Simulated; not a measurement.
# CsNdBr4: from a guess to a relaxed structure, part 2 of 3

Where does this trial cell of CsNdBr4 go when cell and atoms are let free?

DFT PBE, scalar-relativistic, plane waves, PAW; 4f electrons in the core of a trivalent norm-conserving potential. The steps go on from the part before.

## Step 3: Rough relaxation on the coarse mesh

Input file input.yaml:

```yaml
crystal:
  lattice:
    - [4.80822758, 0.0, 0.0]
    - [0.0, 4.80822758, 0.0]
    - [0.0, 0.0, 8.33854873]
  atoms:
    - { symbol: Cs, position: [0.0, 0.0, 0.0] }
    - { symbol: Nd, position: [0.5, 0.5, 0.5] }
    - { symbol: Br, position: [0.0, 0.0, 0.71859187] }
    - { symbol: Br, position: [0.0, 0.0, 0.28140813] }
    - { symbol: Br, position: [0.5, 0.0, 0.0] }
    - { symbol: Br, position: [0.0, 0.5, 0.0] }
basis:
  ecutwfc: 660
kpoints:
  mp_grid: { grid: [4, 4, 2] }
hamiltonian:
  xc: pbe
  pseudopotentials:
    kind: paw
    paw: { Nd: "pseudopotentials/pbe/nc/lanthanide_3plus/Nd.nc.paw" }
scf:
  occupations: { method: gaussian, width: 0.1 }
  lower_state_search: "off"
output:
  forces: true
  stress: true
  eigenvalues: true
relax:
  adjacent_minimum: "off"
  f_tol: 0.04
  max_steps: 70
  cell: { stress_tol: 0.4 }
```

Run with:

```bash
> dft run input.yaml --threads 1 --pin off --max-ram 2560MiB --backend cpu --events-out ev --progress --plain --runs-dir out
```

What it wrote:

```text
Warning: RAYON_NUM_THREADS=1 ignored (pool sized by the plan → 1); use --threads N
Nd: read from a norm-conserving record beside PAW files; such a site has no one-centre terms, and under a hybrid no exact exchange with its core (scaled_semilocal), whatever hamiltonian.pseudopotentials.frozen_core_exchange says
Engine: dft, aarch64-unknown-linux-gnu
Pseudopotentials: kind: paw
Pseudopotential: Cs, paw, valence charge 9, recommended cutoff 420 eV (normal), Cs.paw
Pseudopotential: Nd, nc, valence charge 11, recommended cutoff 653.07327 eV (normal), <dir>
Pseudopotential: Br, paw, valence charge 7, recommended cutoff 420 eV (normal), Br.paw
Functional definition: PBE
  parameter kappa = 0.804
  parameter beta = 0.06672455060314922
  exchange = pbe_x(kappa = kappa, mu = beta*pi^2/3)
  correlation = pbe_c(beta = beta)
Crystal: 6 atoms, lattice volume = 192.779 Å³
Basis set: ecut = 660 eV, 7511 PW (Γ), exchange–correlation on 90×90×144 points (8 copies of the dense FFT grid, shifted against one another)
Bands: 30, of which v1, the nominal top of the filled ones, is band 24 counted from 1 (23 counted from 0)
Symmetry: 16 space group operations
Space group: P4/mmm (ITA 123), of the structure as read, at distance tolerance 5.8e-5 Å
k-points: 12 of 32
Non-local potential: Cs, projectors of the file, l = 0: 3, l = 1: 2, l = 2: 2, l = 3: 2
Non-local potential: Nd, projectors of the file, l = 0: 2, l = 1: 2, l = 2: 2, l = 3: 1
Non-local potential: Br, projectors of the file, l = 0: 2, l = 1: 2, l = 2: 2
PAW form: soft (Blöchl's): semilocal exchange-correlation on the pseudo side does not see the compensation charge
PAW one-centre angular grid: Cs, 194 points (default); XC on 64 Gauss nodes
PAW one-centre angular grid: Br, 110 points (default); XC on 64 Gauss nodes
Initial density: superposition of atomic densities (chi_scale 0.1, normalization cell, long waves kept (reshape's long-wave potential 0.11 eV rms))
Initial wavefunctions: pseudopotential atomic-orbital guess
Functional: x = pbe(κ = 0.804, μ = 0.2195149727645171), c = pbe(β = 0.06672455060314922)
SCF iter   1: F=—  HF=-17834.631623 eV  |F-HF|=—  |Δ(HF+E_count)|=         —  Δρ=4.08e-2  dr2=9.47e0  ethr=3.10e-3  ⟨swp⟩=9.6  Hψ=1982  notcnv=0
preconditioner: auto → Kerker (q_TF=auto, 2.164 Å⁻¹)  [metal: Δε(μ)=0.023 eV  Ē_g=5.608 eV  σ=0.100 eV  W_gap=0.13  n_scr=36 (ndim 8)  ℏωp=15.1 eV  f_vac=0.000  D(μ)=10.09/eV (n_scr^D=108)]
SCF iter   2: F=—  HF=-17832.981884 eV  |F-HF|=—  |Δ(HF+E_count)|=    1.65e0  Δρ=1.62e-2  dr2=1.34e0  ethr=3.10e-3  ⟨swp⟩=3.2  Hψ=822  notcnv=0  defer=3
SCF iter   3: F=—  HF=-17832.598534 eV  |F-HF|=—  |Δ(HF+E_count)|=   3.83e-1  Δρ=6.58e-3  dr2=3.00e-1  ethr=2.79e-3  ⟨swp⟩=3.9  Hψ=764  notcnv=0  defer=5
SCF iter   4: F=—  HF=-17832.523990 eV  |F-HF|=—  |Δ(HF+E_count)|=   7.45e-2  Δρ=2.58e-3  dr2=5.72e-2  ethr=6.25e-4  ⟨swp⟩=3.1  Hψ=694  notcnv=0  defer=5
SCF iter   5: F=—  HF=-17832.526121 eV  |F-HF|=—  |Δ(HF+E_count)|=   2.13e-3  Δρ=1.41e-3  dr2=1.08e-2  ethr=1.19e-4  ⟨swp⟩=2.3  Hψ=603  notcnv=0  defer=5
SCF iter   6: F=—  HF=-17832.527754 eV  |F-HF|=—  |Δ(HF+E_count)|=   1.63e-3  Δρ=1.10e-3  dr2=1.09e-2  ethr=2.24e-5  ⟨swp⟩=2.2  Hψ=542  notcnv=0  defer=5
SCF iter   7: F=—  HF=-17832.527477 eV  |F-HF|=—  |Δ(HF+E_count)|=   2.77e-4  Δρ=3.98e-4  dr2=9.46e-4  ethr=2.24e-5  ⟨swp⟩=1.1  Hψ=364  notcnv=0  defer=5
SCF iter   8: F=—  HF=-17832.527377 eV  |F-HF|=—  |Δ(HF+E_count)|=   1.00e-4  Δρ=2.04e-4  dr2=2.05e-4  ethr=1.97e-6  ⟨swp⟩=2.4  Hψ=543  notcnv=0  defer=5
SCF iter   9: F=—  HF=-17832.527352 eV  |F-HF|=—  |Δ(HF+E_count)|=   2.49e-5  Δρ=4.29e-5  dr2=1.42e-5  ethr=4.28e-7  ⟨swp⟩=2.0  Hψ=508  notcnv=0  defer=5
SCF iter  10: F=—  HF=-17832.527367 eV  |F-HF|=—  |Δ(HF+E_count)|=   1.45e-5  Δρ=1.85e-5  dr2=1.94e-6  ethr=2.95e-8  ⟨swp⟩=2.0  Hψ=604  notcnv=0  defer=5
SCF iter  11: F=-17832.527367 eV  HF=-17832.527367 eV  |F-HF|=8.03e-8  |Δ(HF+E_count)|=   7.62e-7  Δρ=5.46e-6  dr2=8.86e-8  ethr=2.08e-10  ⟨swp⟩=6.9  Hψ=2092  notcnv=0
SCF 1 converged in 11 iterations: F = -17832.527367 eV  dr2 = 8.86e-8
relax step   1: F+E_penalty+E_count = -17832.52736735 eV  Δ(F+E_penalty+E_count) = +0.000e0 eV  max|allowed force component| = 9.534e0 eV/Å  Δτ_max = 0.0000 Å  P = +30.129 GPa  Ω = 192.779 Å³  (11 SCF iters, dr2 threshold 1.00e-7 eV, accepted)
Crystal: 6 atoms, lattice volume = 207.588 Å³
Basis set: ecut = 660 eV, 8071 PW (Γ), exchange–correlation on 90×90×144 points (8 copies of the dense FFT grid, shifted against one another)
Initial density: handed on by an earlier stage of this run
Initial wavefunctions: those handed on with the density
SCF iter   1: F=—  HF=-17838.171971 eV  |F-HF|=—  |Δ(HF+E_count)|=         —  Δρ=1.37e-2  dr2=1.80e0  ethr=3.10e-3  ⟨swp⟩=8.9  Hψ=1866  notcnv=0
preconditioner: auto → LDOS  [metal: Δε(μ)=0.036 eV  Ē_g=5.900 eV  σ=0.100 eV  W_gap=0.20  n_scr=36 (ndim 8)  ℏωp=14.1 eV  f_vac=0.043  D(μ)=3.54/eV (n_scr^D=16)  β→1.0]
SCF iter   2: F=—  HF=-17838.384778 eV  |F-HF|=—  |Δ(HF+E_count)|=   2.13e-1  Δρ=3.42e-2  dr2=1.07e1  ethr=3.10e-3  ⟨swp⟩=3.2  Hψ=799  notcnv=0  defer=9  recentre
SCF iter   3: F=—  HF=-17837.878651 eV  |F-HF|=—  |Δ(HF+E_count)|=   5.06e-1  Δρ=8.55e-3  dr2=7.76e-1  ethr=3.10e-3  ⟨swp⟩=3.1  Hψ=726  notcnv=0  defer=3
SCF iter   4: F=—  HF=-17837.748702 eV  |F-HF|=—  |Δ(HF+E_count)|=   1.30e-1  Δρ=5.79e-3  dr2=3.30e-1  ethr=1.62e-3  ⟨swp⟩=1.8  Hψ=465  notcnv=0  defer=4
SCF iter   5: F=—  HF=-17837.684310 eV  |F-HF|=—  |Δ(HF+E_count)|=   6.44e-2  Δρ=3.09e-3  dr2=5.93e-2  ethr=6.89e-4  ⟨swp⟩=2.7  Hψ=435  notcnv=0  defer=6
SCF iter   6: F=—  HF=-17837.679060 eV  |F-HF|=—  |Δ(HF+E_count)|=   5.25e-3  Δρ=1.10e-3  dr2=4.81e-3  ethr=1.24e-4  ⟨swp⟩=2.2  Hψ=523  notcnv=0  defer=3
SCF iter   7: F=—  HF=-17837.683106 eV  |F-HF|=—  |Δ(HF+E_count)|=   4.05e-3  Δρ=1.33e-3  dr2=1.62e-2  ethr=1.00e-5  ⟨swp⟩=2.0  Hψ=668  notcnv=0  defer=3
SCF iter   8: F=—  HF=-17837.680701 eV  |F-HF|=—  |Δ(HF+E_count)|=   2.41e-3  Δρ=3.33e-4  dr2=7.82e-4  ethr=1.00e-5  ⟨swp⟩=2.2  Hψ=548  notcnv=0  defer=2
SCF iter   9: F=—  HF=-17837.680733 eV  |F-HF|=—  |Δ(HF+E_count)|=   3.24e-5  Δρ=1.59e-4  dr2=1.73e-4  ethr=1.63e-6  ⟨swp⟩=2.1  Hψ=488  notcnv=0  defer=2
SCF iter  10: F=—  HF=-17837.680730 eV  |F-HF|=—  |Δ(HF+E_count)|=   3.09e-6  Δρ=9.14e-5  dr2=8.68e-5  ethr=3.60e-7  ⟨swp⟩=2.1  Hψ=505  notcnv=0  defer=2
SCF iter  11: F=—  HF=-17837.680722 eV  |F-HF|=—  |Δ(HF+E_count)|=   7.46e-6  Δρ=2.97e-5  dr2=1.14e-5  ethr=1.81e-7  ⟨swp⟩=1.4  Hψ=395  notcnv=0  defer=2
SCF iter  12: F=—  HF=-17837.680722 eV  |F-HF|=—  |Δ(HF+E_count)|=   5.70e-7  Δρ=9.23e-6  dr2=7.85e-7  ethr=2.38e-8  ⟨swp⟩=1.3  Hψ=362  notcnv=0  defer=2
SCF iter  13: F=-17837.680722 eV  HF=-17837.680722 eV  |F-HF|=2.39e-8  |Δ(HF+E_count)|=   3.89e-8  Δρ=2.52e-6  dr2=3.45e-8  ethr=1.25e-9  ⟨swp⟩=6.7  Hψ=1484  notcnv=0
SCF 2 converged in 13 iterations: F = -17837.680722 eV  dr2 = 3.45e-8
relax step   2: F+E_penalty+E_count = -17837.68072183 eV  Δ(F+E_penalty+E_count) = -5.153e0 eV  max|allowed force component| = 5.244e0 eV/Å  Δτ_max = 0.1915 Å  P = +19.942 GPa  Ω = 207.588 Å³  energy of the carried Pulay correction = -1.077e-4 eV  (13 SCF iters, dr2 threshold 6.00e-7 eV, accepted)
Crystal: 6 atoms, lattice volume = 234.196 Å³
Basis set: ecut = 660 eV, 9049 PW (Γ), exchange–correlation on 90×90×144 points (8 copies of the dense FFT grid, shifted against one another)
iter 1 solved again at ethr=6.39e-4 eV; its pass at ethr=3.10e-3 eV (dr2=3.07e-1 eV) is discarded
SCF iter   1: F=—  HF=-17841.324484 eV  |F-HF|=—  |Δ(HF+E_count)|=         —  Δρ=5.28e-3  dr2=3.09e-1  ethr=6.39e-4  ⟨swp⟩=1.1  Hψ=2343  notcnv=0
preconditioner: auto → LDOS  [metal: Δε(μ)=0.038 eV  Ē_g=4.788 eV  σ=0.100 eV  W_gap=0.21  n_scr=36 (ndim 8)  ℏωp=13.3 eV  f_vac=0.087  D(μ)=3.92/eV (n_scr^D=20)  β→1.0]
SCF iter   2: F=—  HF=-17841.258320 eV  |F-HF|=—  |Δ(HF+E_count)|=   6.62e-2  Δρ=6.46e-3  dr2=2.06e-1  ethr=6.39e-4  ⟨swp⟩=3.0  Hψ=697  notcnv=0
SCF iter   3: F=—  HF=-17841.230530 eV  |F-HF|=—  |Δ(HF+E_count)|=   2.78e-2  Δρ=2.48e-3  dr2=3.70e-2  ethr=4.30e-4  ⟨swp⟩=2.0  Hψ=711  notcnv=0  defer=2
SCF iter   4: F=—  HF=-17841.228749 eV  |F-HF|=—  |Δ(HF+E_count)|=   1.78e-3  Δρ=1.64e-3  dr2=1.26e-2  ethr=7.70e-5  ⟨swp⟩=2.0  Hψ=491  notcnv=0  defer=2
SCF iter   5: F=—  HF=-17841.228792 eV  |F-HF|=—  |Δ(HF+E_count)|=   4.32e-5  Δρ=9.00e-4  dr2=3.04e-3  ethr=2.62e-5  ⟨swp⟩=2.0  Hψ=519  notcnv=0  defer=4
SCF iter   6: F=—  HF=-17841.229044 eV  |F-HF|=—  |Δ(HF+E_count)|=   2.52e-4  Δρ=3.37e-4  dr2=3.55e-4  ethr=6.33e-6  ⟨swp⟩=2.0  Hψ=652  notcnv=0  defer=4
SCF iter   7: F=—  HF=-17841.229311 eV  |F-HF|=—  |Δ(HF+E_count)|=   2.67e-4  Δρ=1.20e-4  dr2=5.65e-5  ethr=7.39e-7  ⟨swp⟩=2.0  Hψ=655  notcnv=0  defer=4
SCF iter   8: F=—  HF=-17841.229330 eV  |F-HF|=—  |Δ(HF+E_count)|=   1.82e-5  Δρ=3.59e-5  dr2=3.55e-6  ethr=1.18e-7  ⟨swp⟩=2.0  Hψ=635  notcnv=0  defer=2
SCF iter   9: F=-17841.229337 eV  HF=-17841.229336 eV  |F-HF|=8.13e-7  |Δ(HF+E_count)|=   6.71e-6  Δρ=1.23e-5  dr2=4.66e-7  ethr=1.25e-9  ⟨swp⟩=6.7  Hψ=2028  notcnv=0
SCF 3 converged in 9 iterations: F = -17841.229337 eV  dr2 = 4.66e-7
relax step   3: F+E_penalty+E_count = -17841.22933714 eV  Δ(F+E_penalty+E_count) = -3.549e0 eV  max|allowed force component| = 1.720e0 eV/Å  Δτ_max = 0.1561 Å  P = +10.513 GPa  Ω = 234.196 Å³  energy of the carried Pulay correction = -2.826e-4 eV  (9 SCF iters, dr2 threshold 6.00e-7 eV, accepted)
[... 15 lines left out ...]
relax step   4: F+E_penalty+E_count = -17842.84759591 eV  Δ(F+E_penalty+E_count) = -1.618e0 eV  max|allowed force component| = 5.585e-1 eV/Å  Δτ_max = 0.0652 Å  P = +4.822 GPa  Ω = 266.024 Å³  energy of the carried Pulay correction = -4.655e-4 eV  (10 SCF iters, dr2 threshold 6.00e-7 eV, accepted)
[... 15 lines left out ...]
relax step   5: F+E_penalty+E_count = -17843.48440432 eV  Δ(F+E_penalty+E_count) = -6.368e-1 eV  max|allowed force component| = 2.525e-1 eV/Å  Δτ_max = 0.0209 Å  P = +1.994 GPa  Ω = 295.606 Å³  energy of the carried Pulay correction = -6.146e-4 eV  (10 SCF iters, dr2 threshold 6.00e-7 eV, accepted)
[... 16 lines left out ...]
relax step   6: F+E_penalty+E_count = -17843.69821051 eV  Δ(F+E_penalty+E_count) = -2.138e-1 eV  max|allowed force component| = 1.303e-1 eV/Å  Δτ_max = 0.0163 Å  P = +0.497 GPa  Ω = 321.414 Å³  energy of the carried Pulay correction = -7.312e-4 eV  (11 SCF iters, dr2 threshold 6.00e-7 eV, accepted)
[... 14 lines left out ...]
relax step   7: F+E_penalty+E_count = -17843.73597017 eV  Δ(F+E_penalty+E_count) = -3.776e-2 eV  max|allowed force component| = 5.772e-3 eV/Å  Δτ_max = 0.0350 Å  P = +0.043 GPa  Ω = 335.502 Å³  energy of the carried Pulay correction = -7.902e-4 eV  (9 SCF iters, dr2 threshold 6.00e-7 eV, accepted)
Basis set: ecut = 660 eV, 12903 PW (Γ), exchange–correlation on 96×96×180 points (8 copies of the dense FFT grid, shifted against one another)
Initial wavefunctions: pseudopotential atomic-orbital guess (no wavefunctions were taken with the density)
iter 1 solved again at ethr=9.73e-7 eV; its pass at ethr=3.10e-3 eV (dr2=4.67e-4 eV) is discarded
SCF iter   1: F=—  HF=-17843.817180 eV  |F-HF|=—  |Δ(HF+E_count)|=         —  Δρ=9.24e-4  dr2=3.87e-4  ethr=9.73e-7  ⟨swp⟩=3.6  Hψ=2848  notcnv=0
preconditioner: auto → LDOS  [metal: Δε(μ)=0.063 eV  Ē_g=3.212 eV  σ=0.100 eV  W_gap=0.32  n_scr=38 (ndim 8)  ℏωp=11.1 eV  f_vac=0.170  D(μ)=9.77/eV (n_scr^D=58)  β→1.0]
SCF iter   2: F=—  HF=-17843.817740 eV  |F-HF|=—  |Δ(HF+E_count)|=   5.61e-4  Δρ=9.35e-5  dr2=1.16e-5  ethr=8.07e-7  ⟨swp⟩=2.0  Hψ=614  notcnv=0
SCF iter   3: F=—  HF=-17843.817745 eV  |F-HF|=—  |Δ(HF+E_count)|=   5.08e-6  Δρ=4.20e-5  dr2=1.72e-5  ethr=2.41e-8  ⟨swp⟩=2.0  Hψ=671  notcnv=0
SCF iter   4: F=—  HF=-17843.817743 eV  |F-HF|=—  |Δ(HF+E_count)|=   2.32e-6  Δρ=1.39e-5  dr2=1.02e-6  ethr=2.41e-8  ⟨swp⟩=2.0  Hψ=571  notcnv=0
SCF iter   5: F=—  HF=-17843.817841 eV  |F-HF|=—  |Δ(HF+E_count)|=   9.77e-5  Δρ=9.74e-6  dr2=6.86e-7  ethr=2.13e-9  ⟨swp⟩=2.0  Hψ=582  notcnv=0
SCF iter   6: F=—  HF=-17843.817841 eV  |F-HF|=—  |Δ(HF+E_count)|=   6.11e-8  Δρ=7.29e-6  dr2=4.14e-7  ethr=1.43e-9  ⟨swp⟩=2.4  Hψ=539  notcnv=0
SCF iter   7: F=—  HF=-17843.817841 eV  |F-HF|=—  |Δ(HF+E_count)|=   4.94e-8  Δρ=3.39e-6  dr2=9.39e-8  ethr=8.64e-10  ⟨swp⟩=2.3  Hψ=486  notcnv=0
SCF iter   8: F=—  HF=-17843.817841 eV  |F-HF|=—  |Δ(HF+E_count)|=   3.55e-9  Δρ=1.14e-6  dr2=1.10e-8  ethr=1.96e-10  ⟨swp⟩=2.2  Hψ=643  notcnv=0
SCF iter   9: F=-17843.817841 eV  HF=-17843.817841 eV  |F-HF|=5.11e-9  |Δ(HF+E_count)|=   1.70e-8  Δρ=5.05e-7  dr2=2.08e-9  ethr=8.00e-12  ⟨swp⟩=5.3  Hψ=1505  notcnv=0
SCF 8 converged in 9 iterations: F = -17843.817841 eV  dr2 = 2.08e-9
relax step   8: F+E_penalty+E_count = -17843.81784093 eV  Δ(F+E_penalty+E_count) = -8.187e-2 eV  max|allowed force component| = 5.677e-3 eV/Å  Δτ_max = 0.0000 Å  P = +0.342 GPa  Ω = 335.502 Å³  stress off target by 3.49e-1 GPa  SCF on the basis re-selected at this cell (its energy is not comparable with the rows above)  (9 SCF iters)
basis re-selected at this cell: Δ(F+E_penalty+E_count) = -8.187e-2 eV, ΔP = +0.300 GPa vs the last step (what re-selecting the basis moved, of the pressure what is left beyond the Pulay correction that the steps carried, after the strain that the cell walked since its last selection, with what the two solves' SCF thresholds leave and, on support functions, any second-order correction that the steps lacked; it is no measure of the basis error at this ecutwfc). The dense FFT grid was sized anew with the basis: this SCF ran on 48×48×90 points, the steps before it on 45×45×72, so part of this shift can come from that change (see relax.cell in the input reference). This SCF's stress stands 3.49e-1 GPa from its target on what of the cell is left free (relax.cell.stress_tol is 4.00e-1 GPa) and its largest allowed force component is 5.68e-3 eV/Å (relax.f_tol is 4.00e-2 eV/Å): within both
SCF converged after 9 iterations
Free energy (F): -17843.817841 eV
Harris-Foulkes:  -17843.817841 eV  (|F-HF|=5.11e-9)
Internal energy: -17843.769009 eV  (E = F + TS)
E sigma→0 (E₀):  -17843.793425 eV
Entropy (-TS):   -0.048832 eV (-8.139 meV/atom)
Fermi energy:    1.413726 eV
--- Per-component energies (eV) ---
  E_band       = -384.429609
  E_kinetic    = 910.872363
  E_local      = -2427.450023  (includes V_loc(G=0)·N_el)
  E_nonlocal   = 363.803352
  E_hartree    = 774.748856
  E_xc         = -1481.376089
  E_vxc        = -713.265596  (∫ρ·V_xc dr)
  E_paw        = -14054.051444  (= ΣΔE_a)
  E_vpaw       = -67.887153  (= ΣTr[D̂ρ^β])
  E_aug_tail   = 0.000000  (compensation charges beyond the density's cutoff)
  E_ewald      = -1930.316025
  E_smearing   = -0.048832  (= −TS)
  E_closure    = -0.000000  (closes the sum)
  Σ components = -17843.817841   (vs F -17843.817841, Δ=0.00e0)
--- Forces (eV/Å), atoms counted from 1 ---
  atom   1  Cs     0.00000000     0.00000000     0.00000000
  atom   2  Nd     0.00000000     0.00000000     0.00000000
  atom   3  Br     0.00000000     0.00000000    -0.00567729
  atom   4  Br    -0.00000000     0.00000000     0.00567729
  atom   5  Br    -0.00000000     0.00000000     0.00000000
  atom   6  Br     0.00000000     0.00000000     0.00000000
  max |Σ_I F_I| component: 4.73e-30 eV/Å
--- Stress (GPa, compression-positive) ---
        0.339146      -0.000000       0.000000
       -0.000000       0.339146       0.000000
        0.000000       0.000000       0.348987
  P = ⅓ Tr σ = 0.3424 GPa (3.424 kbar)
--- Band table (eV; the first three rows and the last of 12) ---
  k-point 0: bands = ["-39.9500", "-20.9445", "-20.7846", "-20.7846", "-18.9109", "-12.4388", "-12.3690", "-12.2272", "-12.1936", "-6.8796", "-6.8796", "-5.6674", "-1.2469", "-0.6877", "-0.6877", "-0.3665", "-0.3665", "-0.1703", "-0.0711", "0.0040", "0.0040", "0.7075", "1.1694", "1.2492", "1.4926", "1.7318", "1.7318", "1.7963", "1.8137", "1.8137"]
  k-point 1: bands = ["-39.9500", "-20.9445", "-20.7846", "-20.7846", "-18.9109", "-12.4466", "-12.3690", "-12.2272", "-12.1845", "-6.8796", "-6.8796", "-5.6843", "-1.0619", "-0.6973", "-0.6973", "-0.3566", "-0.3566", "-0.1815", "-0.0727", "0.0062", "0.0062", "0.4014", "1.1733", "1.3515", "1.5147", "1.7317", "1.7317", "1.7963", "1.8151", "1.8151"]
  k-point 2: bands = ["-39.9500", "-20.9444", "-20.7859", "-20.7845", "-18.8914", "-12.5324", "-12.4356", "-12.2869", "-12.1922", "-6.8652", "-6.1293", "-5.6442", "-1.2135", "-0.9410", "-0.7398", "-0.5647", "-0.3241", "-0.1415", "-0.1391", "-0.0854", "-0.0789", "0.3610", "0.7007", "1.3533", "1.4998", "1.6590", "1.7313", "1.7318", "1.7898", "1.9228"]
  k-point 11: bands = ["-39.9499", "-20.9441", "-20.7869", "-20.7869", "-18.8314", "-12.7175", "-12.7175", "-12.4376", "-12.1781", "-5.5904", "-5.1124", "-5.1124", "-1.2253", "-1.0918", "-1.0209", "-1.0209", "-0.9794", "-0.9465", "-0.5575", "-0.5575", "-0.2758", "-0.2758", "0.4377", "0.6289", "1.5129", "1.8118", "1.8339", "1.8339", "1.8454", "2.2570"]
--- Relaxed structure (7 steps of the walk, 7 accepted, 1 SCFs on fresh bases) ---
  F+E_penalty+E_count = -17843.81784093 eV   max|allowed force component| = 5.677e-3 eV/Å   (the final SCF, on the basis selected at the relaxed cell)
  cell:  # Å, volume = 335.5018 Å³
    - [5.65661879118074, -1.3625661408869689e-33, 0.0]
    - [-1.3625661408869689e-33, 5.65661879118074, 0.0]
    - [0.0, 0.0, 10.485304906766718]
  atoms:
    - { symbol: Cs, position: [-1.1639646579613366e-34, -1.4603342857809982e-36, 0.0] }
    - { symbol: Nd, position: [0.5, 0.5, 0.4999999999999999] }
    - { symbol: Br, position: [-6.089072423747556e-36, 7.301671428904991e-36, 0.6604344619585897] }
    - { symbol: Br, position: [-3.7421066073138076e-36, 5.111170000233495e-36, 0.33956553804141] }
    - { symbol: Br, position: [0.5, 1.2464996225059212e-35, 0.0] }
    - { symbol: Br, position: [1.0664351895895343e-34, 0.5, 0.0] }
```

Wall time 1.9 min (1 thread of Arm Neoverse V1, shared host); peak memory 0.68 GiB.

The steps of the relaxation:

| step | energy from step 1 (eV/cell) | largest force component (eV/Å) | pressure (GPa) | volume (Å³) |
| --- | --- | --- | --- | --- |
| 1 | 0.0000 | 9.5339 | 30.13 | 192.78 |
| 2 | -5.1534 | 5.2444 | 19.94 | 207.59 |
| 3 | -8.7020 | 1.7195 | 10.51 | 234.20 |
| 4 | -10.3202 | 0.5585 | 4.82 | 266.02 |
| 5 | -10.9570 | 0.2525 | 1.99 | 295.61 |
| 6 | -11.1708 | 0.1303 | 0.50 | 321.41 |
| 7 | -11.2086 | 0.0058 | 0.04 | 335.50 |
| 8 | -11.2905 | 0.0057 | 0.34 | 335.50 |

Step 1 is the start. Step 8 repeats the geometry before it on a plane-wave basis chosen anew for that cell, so its energy need not be comparable with the rows above.

|  | before | after | change |
| --- | --- | --- | --- |
| a (Å) | 4.808 | 5.657 | +17.6 % |
| b (Å) | 4.808 | 5.657 | +17.6 % |
| c (Å) | 8.339 | 10.485 | +25.7 % |
| volume (Å³/atom) | 32.13 | 55.92 | +74.0 % |
| shortest distance (Å) | 2.347 | 2.828 | +20.5 % |
| space group (0.01 Å) | P4/mmm | P4/mmm | same |

The run keeps the 16 symmetry operations of the start, so it could not have lowered the symmetry.

[end of part 2 of 3]
